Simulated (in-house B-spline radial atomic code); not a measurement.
**Ac⁸⁶⁺: excited configurations**

How much energy does it take to promote electrons of Ac⁸⁶⁺ to other shells? Each configuration is solved by itself and compared with the reference.

Program: in-house B-spline radial atomic code version 1. Level of theory: Dirac-Hartree-Fock, average of configuration, Fermi nucleus, basis-set limit. These are calculated values, not measurements, unless marked.

### Step 1. What is computed

| Property | Result |
| --- | --- |
| element | actinium (Z = 89) |
| charge | +86 |
| electrons | 3 |
| configuration | [He] 2s1 |
| Hamiltonian | Dirac-Coulomb |
| nucleus | Fermi, rms radius 5.670 fm |

Outer shells as boxes (Hund's rule):

[He] 2s1
```
[He] core
2s [↑ ]
```

The boxes draw the filling by Hund's rule, which heavy ions in jj coupling don't follow; these runs average over all states of the configuration.

The run's settings:

```ini
Z = 89
electrons = 3.0
configuration = [He] 2s1
hamiltonian = dirac
method = hf
spin_polarised = False
nucleus = fermi
rms_radius = 5.669742287528599
mass_number = 227
atomic_mass = 227.027750594
speed_of_light = 137.035999084
```

This reference run was done before. Its total energy is -10037.324694 hartree, and its levels are (the highest eight at most):

```csv
orbital,occupation,energy (eV),<r> (bohr)
1s1/2,2,-119875.8,0.01426
2s1/2,1,-30364.8,0.05705
```

### Step 2. [He] 5g1

The settings differ from step 1 so:

```diff
@@ -2,3 +2,3 @@
 electrons = 3.0
-configuration = [He] 2s1
+configuration = [He] 5g1
 hamiltonian = dirac
```

The program writes no log. Results of the run, from its result record (rounded, main fields):

```text
status: converged
iterations: 6
energy [hartree]: {"total": -9073.7132336, "kinetic": 11807.5377853, "nuclear": -20955.4883892, "coulomb": 141.432306726, "exact_exchange": -67.1949364134}
breit [hartree]: {"gaunt": 10.81465, "retardation": -6.613288e-08, "frequency_dependence": 7.507084e-08}
qed [hartree]: {"self_energy": 22.65546, "uehling": -5.681507, "wichmann_kroll": 0.290797}
recoil [hartree]: 0.02192532
total_with_corrections [hartree]: -9045.61189959
orbitals [hartree, bohr; first row names the columns]:
  - ["name", "occ", "eps", "<r>"]
  - ["1s1/2", 2.0, -4423.6022, 0.014258]
  - ["5g7/2", 0.44444, -152.61671, 0.3116]
  - ["5g9/2", 0.55556, -151.99512, 0.31377]
sum_r [bohr^k]: {"-1": 235.5448, "1": 0.3413211, "2": 0.1074184}
energy_minus_base [hartree]: 963.611461
energy_minus_base_with_corrections [hartree]: 960.951086
```

It took 0.22 s on 1 thread, shared host.

energy_minus_base is the energy less that of the reference run.

### Step 3. Run with [He] 6f1

The settings differ from step 2 so:

```diff
@@ -2,3 +2,3 @@
 electrons = 3.0
-configuration = [He] 5g1
+configuration = [He] 6f1
 hamiltonian = dirac
```

From the record:

```text
status: converged
iterations: 6
energy [hartree]: {"total": -9027.72410689, "kinetic": 11762.1052154, "nuclear": -20861.9649511, "coulomb": 139.330611637, "exact_exchange": -67.1949827841}
breit [hartree]: {"gaunt": 10.8147, "retardation": -9.382645e-06, "frequency_dependence": 1.042747e-05}
qed [hartree]: {"self_energy": 22.65566, "uehling": -5.681506, "wichmann_kroll": 0.290797}
recoil [hartree]: 0.0218142
total_with_corrections [hartree]: -8999.62263366
orbitals [hartree, bohr; first row names the columns]:
  - ["name", "occ", "eps", "<r>"]
  - ["1s1/2", 2.0, -4424.6531, 0.014258]
  - ["6f5/2", 0.42857, -106.63196, 0.5415]
  - ["6f7/2", 0.57143, -106.01997, 0.54526]
sum_r [bohr^k]: {"-1": 234.4939, "1": 0.5721678, "2": 0.3360359}
energy_minus_base [hartree]: 1009.60059
energy_minus_base_with_corrections [hartree]: 1006.94035
```

It took 0.21 s on 1 thread, shared host.

### Step 4. Configuration [He] 6s1

The settings differ from step 3 so:

```diff
@@ -2,3 +2,3 @@
 electrons = 3.0
-configuration = [He] 6f1
+configuration = [He] 6s1
 hamiltonian = dirac
```

From the record:

```text
status: converged
iterations: 6
energy [hartree]: {"total": -9034.52160776, "kinetic": 11785.2731043, "nuclear": -20892.0478899, "coulomb": 139.533944258, "exact_exchange": -67.2807663609}
breit [hartree]: {"gaunt": 10.85465, "retardation": -0.005564105, "frequency_dependence": 0.0009044725}
qed [hartree]: {"self_energy": 22.72454, "uehling": -5.697804, "wichmann_kroll": 0.2915852}
recoil [hartree]: 0.02183062
total_with_corrections [hartree]: -9006.33147033
orbitals [hartree, bohr; first row names the columns]:
  - ["name", "occ", "eps", "<r>"]
  - ["1s1/2", 2.0, -4424.5943, 0.014259]
  - ["6s1/2", 1.0, -113.07976, 0.57533]
sum_r [bohr^k]: {"-1": 234.8322, "1": 0.6038447, "2": 0.3714225}
energy_minus_base [hartree]: 1002.80309
energy_minus_base_with_corrections [hartree]: 1000.23152
```

It took 0.14 s on 1 thread, shared host.

Radial density 4πr²n(r) and radial functions P(r) = rR(r):

```
r (bohr)      4πr²n   1s1/2    6s1/2
 0.00128      21.77  3.0948   0.2392
 0.00189      35.45  3.9477   0.2999
 0.00279      54.76  4.9054   0.3620
 0.00410      78.05  5.8566   0.4105
 0.00604      99.83  6.6246   0.4193
 0.00890      108.5  6.9084   0.3463
  0.0131      92.83  6.3938   0.1462
  0.0193      55.92  4.9623  -0.1884
  0.0284      20.40  2.9780  -0.5323
  0.0419      3.662  1.2139  -0.5562
  0.0617     0.2003  0.2832   0.0526
  0.0909     0.6002  0.0288   0.7735
   0.134    0.02746  0.0009   0.1285
   0.197     0.9625  0.0000  -0.9808
   0.290     0.4212  0.0000   0.6462
   0.428     0.1580  0.0000   0.3921
   0.630      3.093  0.0000  -1.7586
   0.928     0.2201  0.0000  -0.4690
    1.37  8.444e-05  0.0000  -0.0092
    2.01  1.246e-10  0.0000   0.0000
```

Clear maxima of the radial density (full grid of the record): 0.0089, 0.091, 0.20, 0.35, 0.63 bohr.

### Step 5. Run with [He] 3d1

The settings differ from step 4 so:

```diff
@@ -2,3 +2,3 @@
 electrons = 3.0
-configuration = [He] 6s1
+configuration = [He] 3d1
 hamiltonian = dirac
```

From the record:

```text
status: converged
iterations: 6
energy [hartree]: {"total": -9350.83696941, "kinetic": 12101.4115094, "nuclear": -21539.5857167, "coulomb": 154.544664017, "exact_exchange": -67.2074261982}
breit [hartree]: {"gaunt": 10.82807, "retardation": -0.002615292, "frequency_dependence": 0.00221669}
qed [hartree]: {"self_energy": 22.66885, "uehling": -5.681461, "wichmann_kroll": 0.2907965}
recoil [hartree]: 0.02259495
total_with_corrections [hartree]: -9322.70852542
orbitals [hartree, bohr; first row names the columns]:
  - ["name", "occ", "eps", "<r>"]
  - ["1s1/2", 2.0, -4417.0523, 0.014259]
  - ["3d3/2", 0.4, -435.47647, 0.11412]
  - ["3d5/2", 0.6, -425.34088, 0.11833]
sum_r [bohr^k]: {"-1": 242.1077, "1": 0.1451666, "2": 0.01620048}
energy_minus_base [hartree]: 686.487725
energy_minus_base_with_corrections [hartree]: 683.85446
```

It took 0.2 s on 1 thread, shared host.

### Step 6. Run with [He] 3s1

The settings differ from step 5 so:

```diff
@@ -2,3 +2,3 @@
 electrons = 3.0
-configuration = [He] 3d1
+configuration = [He] 3s1
 hamiltonian = dirac
```

From the record:

```text
status: converged
iterations: 6
energy [hartree]: {"total": -9399.7668183, "kinetic": 12273.572318, "nuclear": -21760.8427504, "coulomb": 155.483487571, "exact_exchange": -67.9798733941}
breit [hartree]: {"gaunt": 11.16593, "retardation": -0.04720629, "frequency_dependence": 0.007078534}
qed [hartree]: {"self_energy": 23.24409, "uehling": -5.819466, "wichmann_kroll": 0.2975014}
recoil [hartree]: 0.02271318
total_with_corrections [hartree]: -9370.89617325
orbitals [hartree, bohr; first row names the columns]:
  - ["name", "occ", "eps", "<r>"]
  - ["1s1/2", 2.0, -4416.9691, 0.01426]
  - ["3s1/2", 1.0, -478.32502, 0.13482]
sum_r [bohr^k]: {"-1": 244.5961, "1": 0.163338, "2": 0.02147287}
energy_minus_base [hartree]: 637.557876
energy_minus_base_with_corrections [hartree]: 635.666812
```

Run time: 0.09 s. Hardware: 1 thread, shared host.

### Step 7. All configurations in order

| net move | configuration | energy above the reference (eV) | with Breit, QED, recoil (eV) | largest <r> (bohr) |
| --- | --- | --- | --- | --- |
| 2s → 3s | [He] 3s1 | 17348.8 | 17297.4 | 0.135 |
| 2s → 3d | [He] 3d1 | 18680.3 | 18608.6 | 0.118 |
| 2s → 5g | [He] 5g1 | 26221.2 | 26148.8 | 0.314 |
| 2s → 6s | [He] 6s1 | 27287.7 | 27217.7 | 0.575 |
| 2s → 6f | [He] 6f1 | 27472.6 | 27400.2 | 0.545 |

Quantum defects of the promoted electron, δ = n − ζ/√(−2ε) with ζ = 87 and ε its orbital energy in hartree:

| promotion | δ |
| --- | --- |
| 2s → 3s | 0.187 |
| 2s → 3d | 0.031 |
| 2s → 5g | 0.015 |
| 2s → 6s | 0.215 |
| 2s → 6f | 0.033 |

**Reading.** The lowest of them is 2s → 3s at 17348.8 eV and the highest 2s → 6f at 27472.6 eV. Of those tabulated, the defect is largest for 6s (0.21) and least for 5g (0.01); at this charge much of the defect is relativistic. These are averages over configurations, without correlation, not spectroscopic levels.
